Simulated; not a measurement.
# NiI2 (R-3m): from the first guess to the electronic structure, part 2 of 2

Aim: bring NiI2 (R-3m) to zero pressure, then compute its bands, density of states and charges.

DFT PBE, scalar-relativistic, plane waves, PAW. The runs add the D3(BJ) dispersion term to the functional named. Spin polarisation is switched off on purpose; where the compound carries moments, volume, stiffness and gap are then not the real material's.

## 4. The cell, before and after

The COD entry's cell or inner coordinates are ideal or old and differ from later refinements, so a difference from it is no clean test against experiment.

How the cell compares, before and after:

| cell as typed | before | after | change |
| --- | --- | --- | --- |
| a (Å) | 6.920 | 6.501 | -6.1 % |
| b (Å) | 6.920 | 6.501 | -6.1 % |
| c (Å) | 6.920 | 6.501 | -6.1 % |
| α (°) | 32.67 | 34.21 | +1.54° |
| β (°) | 32.67 | 34.21 | +1.54° |
| γ (°) | 32.67 | 34.21 | +1.54° |
| volume (Å³/atom) | 28.618 | 25.806 | -9.8 % |
| shortest distance (Å) | 2.780 | 2.667 | -4.0 % |
| space group | R-3m | R-3m | same |

## 5. Bands and density of states at the final cell

input.yaml

```yaml
crystal:
  lattice:
    - [1.9118022445, 1.1037795405, 6.1145360708]
    - [-1.9118022445, 1.1037795405, 6.1145360708]
    - [0.0, -2.207559081, 6.1145360708]
  atoms:
    - { symbol: Ni, position: [0.0, 0.0, 0.0] }
    - { symbol: I, position: [0.2517357455, 0.2517357455, 0.2517357455] }
    - { symbol: I, position: [0.7482642545, 0.7482642545, 0.7482642545] }
basis:
  ecutwfc: 420
  ecutrho_ratio: 4
kpoints:
  mp_grid: { grid: [10, 10, 10] }
  band_path:
    path:
      - [[0.0, 0.0, 0.0], [0.5, 0.5, 0.5], [0.811609, 0.188391, 0.5]]
      - [[0.5, -0.188391, 0.188391], [0.5, 0.0, 0.0], [0.0, 0.0, 0.0], [0.3441955, -0.3441955, 0.0]]
      - [[0.6558045, 0.0, 0.3441955], [0.5, 0.0, 0.5], [0.0, 0.0, 0.0]]
    npoints: 14
hamiltonian:
  xc: pbe
  dispersion: d3bj
scf:
  occupations: { method: gaussian, width: 0.05 }
  n_extra_bands: 14
output:
  forces: true
  stress: true
  eigenvalues: true
  populations: true
  dos: { projected: true, de: 0.02, nscf_kmesh: { grid: [15, 15, 15] } }
  bader: true
```

Launch:

```bash
dft run input.yaml --threads 2 --pin off --max-ram 5120MiB --backend cpu --events-out ev --progress --plain --runs-dir out
```

The program printed:

```text
Warning: RAYON_NUM_THREADS=2 ignored (pool sized by the plan → 2); use --threads N
basis.fft_grid_basis auto: the FFT boxes are laid along the combinations [[1, 0, -1], [0, 1, -1], [0, 0, 1]] of the cell's own vectors, 3.824, 3.824 and 6.501 Å long. The dense box has 27×27×45 points. Along the cell's own vectors, as sized, it would have 45×45×45, 2.78 times as many. Of the 12 symmetry operations that the crystal satisfies within crystal.symmetry.tolerance (time reversal apart; of a slab, those that keep its plane) the dense box along the cell's own vectors carries 12, and the one as laid loses 8 of those. basis.fft_grid_basis: typed keeps the cell's own vectors: state it where this run's energies or levels are differenced outside the engine with another run's, or held beside a run that keeps those vectors.
scf.n_extra_bands = 14 over 26 filled bands (N_el = 52.0): the run solves 40 bands
Engine: dft, x86_64-unknown-linux-gnu
Pseudopotentials: kind: paw
Pseudopotential: Ni, paw, valence charge 18, recommended cutoff 420 eV (normal), Ni.paw
Pseudopotential: I, paw, valence charge 17, recommended cutoff 420 eV (normal), I.paw
Functional definition: PBE
  parameter kappa = 0.804
  parameter beta = 0.06672455060314922
  exchange = pbe_x(kappa = kappa, mu = beta*pi^2/3)
  correlation = pbe_c(beta = beta)
Crystal: 3 atoms, lattice volume = 77.418 Å³
Basis set: ecut = 420 eV, 1497 PW (Γ), FFT grids on a1−a3, a2−a3, a3, exchange–correlation on 54×54×90 points (8 copies of the dense FFT grid, shifted against one another)
Bands: 40, of which v1, the nominal top of the filled ones, is band 26 counted from 1 (25 counted from 0)
Symmetry: 12 space group operations
Space group: R-3m (ITA 166), of the structure as read, at distance tolerance 4.3e-5 Å
k-points: 116 of 1000
Non-local potential: Ni, projectors of the file, l = 0: 3, l = 1: 2, l = 2: 3, l = 3: 1
Non-local potential: I, projectors of the file, l = 0: 2, l = 1: 2, l = 2: 2, l = 3: 2
PAW form: soft (Blöchl's): semilocal exchange-correlation on the pseudo side does not see the compensation charge
PAW one-centre angular grid: Ni, 590 points (default); XC on 64 Gauss nodes
PAW one-centre angular grid: I, 590 points (default); XC on 64 Gauss nodes
Initial density: superposition of atomic densities (neutral atoms: chi_scale 0, normalization atom), corrected by the library's trained network
Initial wavefunctions: pseudopotential atomic-orbital guess
Functional: x = pbe(κ = 0.804, μ = 0.2195149727645171), c = pbe(β = 0.06672455060314922)
SCF iter   1: F=—  HF=-20866.721536 eV  |F-HF|=—  |Δ(HF+E_count)|=         —  Δρ=1.77e-3  dr2=1.68e-3  ethr=1.77e-3  ⟨swp⟩=7.2  Hψ=23214  notcnv=0  defer=537
preconditioner: auto → LDOS  [metal: Δε(μ)=0.012 eV  Ē_g=13.129 eV  σ=0.050 eV  W_gap=0.14  n_scr=22 (ndim 8)  ℏωp=20.7 eV  f_vac=0.039  D(μ)=4.65/eV (n_scr^D=42)  β→1.0]
SCF iter   2: F=—  HF=-20866.722067 eV  |F-HF|=—  |Δ(HF+E_count)|=   5.32e-4  Δρ=1.35e-3  dr2=8.37e-4  ethr=3.23e-6  ⟨swp⟩=2.1  Hψ=8871  notcnv=0  defer=726
SCF iter   3: F=—  HF=-20866.721932 eV  |F-HF|=—  |Δ(HF+E_count)|=   1.35e-4  Δρ=4.32e-4  dr2=2.54e-4  ethr=1.61e-6  ⟨swp⟩=2.3  Hψ=6446  notcnv=0  defer=726
SCF iter   4: F=—  HF=-20866.721895 eV  |F-HF|=—  |Δ(HF+E_count)|=   3.70e-5  Δρ=4.85e-4  dr2=1.30e-4  ethr=4.88e-7  ⟨swp⟩=2.5  Hψ=5991  notcnv=0  defer=726
SCF iter   5: F=—  HF=-20866.721883 eV  |F-HF|=—  |Δ(HF+E_count)|=   1.22e-5  Δρ=2.50e-4  dr2=4.59e-5  ethr=2.51e-7  ⟨swp⟩=1.0  Hψ=3850  notcnv=0  defer=726
SCF iter   6: F=—  HF=-20866.721884 eV  |F-HF|=—  |Δ(HF+E_count)|=   8.00e-7  Δρ=1.84e-4  dr2=1.74e-5  ethr=8.83e-8  ⟨swp⟩=1.0  Hψ=3850  notcnv=0  defer=726
SCF iter   7: F=—  HF=-20866.721882 eV  |F-HF|=—  |Δ(HF+E_count)|=   1.73e-6  Δρ=6.89e-5  dr2=2.24e-6  ethr=3.34e-8  ⟨swp⟩=1.7  Hψ=3969  notcnv=0  defer=726
SCF iter   8: F=—  HF=-20866.721883 eV  |F-HF|=—  |Δ(HF+E_count)|=   1.34e-7  Δρ=3.41e-5  dr2=9.04e-7  ethr=4.32e-9  ⟨swp⟩=2.2  Hψ=4618  notcnv=0  defer=726
SCF iter   9: F=-20866.721882 eV  HF=-20866.721882 eV  |F-HF|=5.75e-10  |Δ(HF+E_count)|=   5.28e-8  Δρ=6.40e-6  dr2=2.11e-8  ethr=1.92e-10  ⟨swp⟩=11.6  Hψ=27401  notcnv=0
SCF 1 converged in 9 iterations: F = -20866.721882 eV  dr2 = 2.11e-8
NSCF: frozen V_eff on 101 k-points
NSCF: frozen V_eff on 344 k-points
SCF converged after 9 iterations
Free energy (F): -20866.721882 eV
Harris-Foulkes:  -20866.721882 eV  (|F-HF|=5.75e-10)
Internal energy: -20866.716083 eV  (E = F + TS)
E sigma→0 (E₀):  -20866.718983 eV
Entropy (-TS):   -0.005800 eV (-1.933 meV/atom)
Fermi energy:    10.409904 eV
--- Per-component energies (eV) ---
  E_band       = -1066.706230
  E_kinetic    = 661.938803
  E_local      = -8733.755271  (includes V_loc(G=0)·N_el)
  E_nonlocal   = 462.310456
  E_hartree    = 4138.789384
  E_xc         = -339.978179
  E_vxc        = -365.371375  (∫ρ·V_xc dr)
  E_paw        = -11268.349234  (= ΣΔE_a)
  E_vpaw       = -1369.419186  (= ΣTr[D̂ρ^β])
  E_aug_tail   = 0.000429  (compensation charges beyond the density's cutoff)
  E_ewald      = -5786.487075
  E_disp       = -1.185396  (pairwise vdW)
  E_smearing   = -0.005800  (= −TS)
  E_closure    = -0.000000  (closes the sum)
  Σ components = -20866.721882   (vs F -20866.721882, Δ=0.00e0)
--- Forces (eV/Å), atoms counted from 1 ---
  atom   1  Ni     0.00000000     0.00000000     0.00000000
  atom   2  I      0.00000000    -0.00000000     0.00029300
  atom   3  I     -0.00000000     0.00000000    -0.00029300
  max |Σ_I F_I| component: 5.42e-20 eV/Å
--- Stress (GPa, compression-positive) ---
        0.039273      -0.000000      -0.000000
       -0.000000       0.039273      -0.000000
       -0.000000      -0.000000      -0.003368
  P = ⅓ Tr σ = 0.0251 GPa (0.251 kbar)
--- Band table (eV; the first three rows and the last of 116) ---
  k-point 0: bands = ["-92.5479", "-52.9851", "-52.9851", "-52.9478", "-35.2921", "-35.2921", "-35.2921", "-35.2921", "-35.2762", "-35.2762", "-35.2732", "-35.2732", "-35.2704", "-35.2694", "-4.2487", "-2.8049", "4.2013", "7.0792", "7.0792", "8.7507", "8.7507", "8.9785", "9.3618", "9.3618", "9.6534", "10.7670", "10.7670", "14.3388", "14.3903", "16.2968", "16.2968", "18.6433", "18.6433", "18.9214", "19.2704", "20.1661", "22.3069", "22.3711", "22.3711", "22.4119"]
  k-point 1: bands = ["-92.5479", "-52.9852", "-52.9851", "-52.9478", "-35.2921", "-35.2921", "-35.2919", "-35.2919", "-35.2762", "-35.2762", "-35.2733", "-35.2733", "-35.2702", "-35.2693", "-4.1588", "-2.7694", "4.3246", "6.8935", "7.0815", "8.3394", "8.5714", "8.8725", "9.2234", "9.4112", "9.4912", "10.5208", "10.6687", "14.8461", "14.9540", "15.9879", "16.6337", "18.0050", "18.8387", "19.1071", "19.8570", "20.5691", "21.2074", "21.8015", "22.1736", "22.6917"]
  k-point 2: bands = ["-92.5479", "-52.9853", "-52.9852", "-52.9478", "-35.2922", "-35.2920", "-35.2912", "-35.2911", "-35.2762", "-35.2761", "-35.2738", "-35.2735", "-35.2698", "-35.2690", "-3.9022", "-2.6795", "4.6743", "6.3933", "7.0830", "7.1841", "8.2358", "8.6811", "8.8722", "9.2918", "9.3805", "10.3668", "10.5050", "14.5580", "15.9158", "16.9136", "17.4385", "17.4912", "18.4098", "19.3184", "19.8011", "20.6106", "21.8016", "21.8170", "22.7449", "22.8602"]
  k-point 115: bands = ["-92.5479", "-52.9851", "-52.9851", "-52.9478", "-35.2922", "-35.2922", "-35.2921", "-35.2921", "-35.2752", "-35.2752", "-35.2742", "-35.2742", "-35.2699", "-35.2698", "-3.8864", "-3.3567", "5.8545", "7.0555", "7.1529", "7.1529", "8.7516", "8.7516", "9.0860", "9.0860", "9.0996", "10.9577", "10.9577", "14.8294", "15.5290", "16.7173", "16.7173", "18.8105", "19.0416", "19.0416", "19.1001", "20.1686", "20.7029", "20.7029", "20.9663", "21.1573"]
--- Löwdin populations: 3 sites ---
  site symbol       q [e]
     0     Ni     17.5088
     1      I     17.0974
     2      I     17.0974
  spilling = 0.005697 (of n_electrons = 52.000000)
--- Bader charges: 3 sites ---
  site symbol  charge [e]  shift [e]
     0     Ni      0.3635     0.0048
     1      I     -0.1818     0.0024
     2      I     -0.1818     0.0024
  estimated error of the sums over rays = 1.8e-4 e
```

Run time: 22 s. Hardware: 2 threads of Intel Xeon 6975P-C (Granite Rapids), shared host; peak memory 0.85 GiB.

In short: volume 25.806 Å³/atom, pressure 0.03 GPa, metallic.

Levels next to the Fermi level at the named points, in eV from the Fermi level:

```tsv
point	filled	empty
Γ	-1.05 -1.05 -0.76	0.36 0.36 3.93
T	-1.32 -1.32 -1.31	0.55 0.55 4.42
H2	-1.27 -0.40 -0.15	3.69 4.68
H0	-1.27 -0.40 -0.15	3.69 4.68
L	-1.35 -0.25 -0.02	3.38 4.21 6.87
S0	-1.26 -0.42 -0.16	3.63 5.28 6.51
S2	-1.26 -0.42 -0.16	3.63 5.28 6.51
F	-1.77 -1.43 -1.34	0.44 0.52 2.01
```


Bands that cross the Fermi level on the path (counted from 0), with the number of crossings: 25: 4, 26: 4.

States per cell in windows of 1 eV (zero at the Fermi level), total and by projection:

```tsv
from	to	total	I 5p	Ni 3d	Ni 4s
-7	-6	0.22	0.17	0.01	0.04
-6	-5	2.49	2.04	0.10	0.26
-5	-4	1.76	1.46	0.19	0.05
-4	-3	4.18	2.84	1.22	0.04
-3	-2	2.86	1.99	0.79	0.02
-2	-1	5.97	0.77	5.06	0.04
-1	0	2.31	0.86	1.38	0.01
0	1	2.20	1.11	1.05	0.00
1	2	0.00	0.00	0.00	0.00
2	3	0.25	0.05	0.00	0.13
3	4	0.94	0.19	0.01	0.42
4	5	1.30	0.16	0.01	0.30
5	6	2.22	0.07	0.03	0.15
```

The projection uses the shells of the potentials' files: it has no valence p orbitals on Ni, so such weight is missing from the shares.

## 6. Results

The summary covers parts 1 to 2. Changes of volume or cell count from the first structure of part 1.

| quantity | value |
| --- | --- |
| space group | R-3m (No. 166) |
| conventional cell | a = 3.824 Å, b = 3.824 Å, c = 18.344 Å, α = 90.00°, β = 90.00°, γ = 120.00° |
| volume | 25.806 Å³/atom |
| pressure | 0.03 GPa |
| gap | none (metal) |
| states at the Fermi level | about 3.5 (mean within 0.5 eV; 4.9 at the level itself) per eV per cell |
| Bader charges | Ni +0.36; I -0.18 e |

What this shows: Over the 2 runs shown the cell moved from 28.62 to 25.81 Å³/atom, a change of -9.8 %, where the pressure is zero within 0.03 GPa. There is no gap at this level of theory; the largest share of the states at the Fermi level is Ni 3d (53 % of the projected weight, then I 5p with 46 %). Ni gives up the most charge, +0.36 e by Bader's partition. A measured lattice constant a of NiI2 is 3.922 Å (300 K; quoted in “Effects of Pressure on the Electronic and Magnetic Properties of Bulk NiI2”, 2023, arxiv:2306.04729); the calculated 3.824 Å misses it by -2.5 %. The calculation is for 0 K without zero-point motion. Against the measured lattice constant c of NiI2, 19.808 Å (300 K; quoted in “Effects of Pressure on the Electronic and Magnetic Properties of Bulk NiI2”, 2023, arxiv:2306.04729), the calculated 18.344 Å is off by -7.4 %. Spin polarisation wasn't allowed in this run.
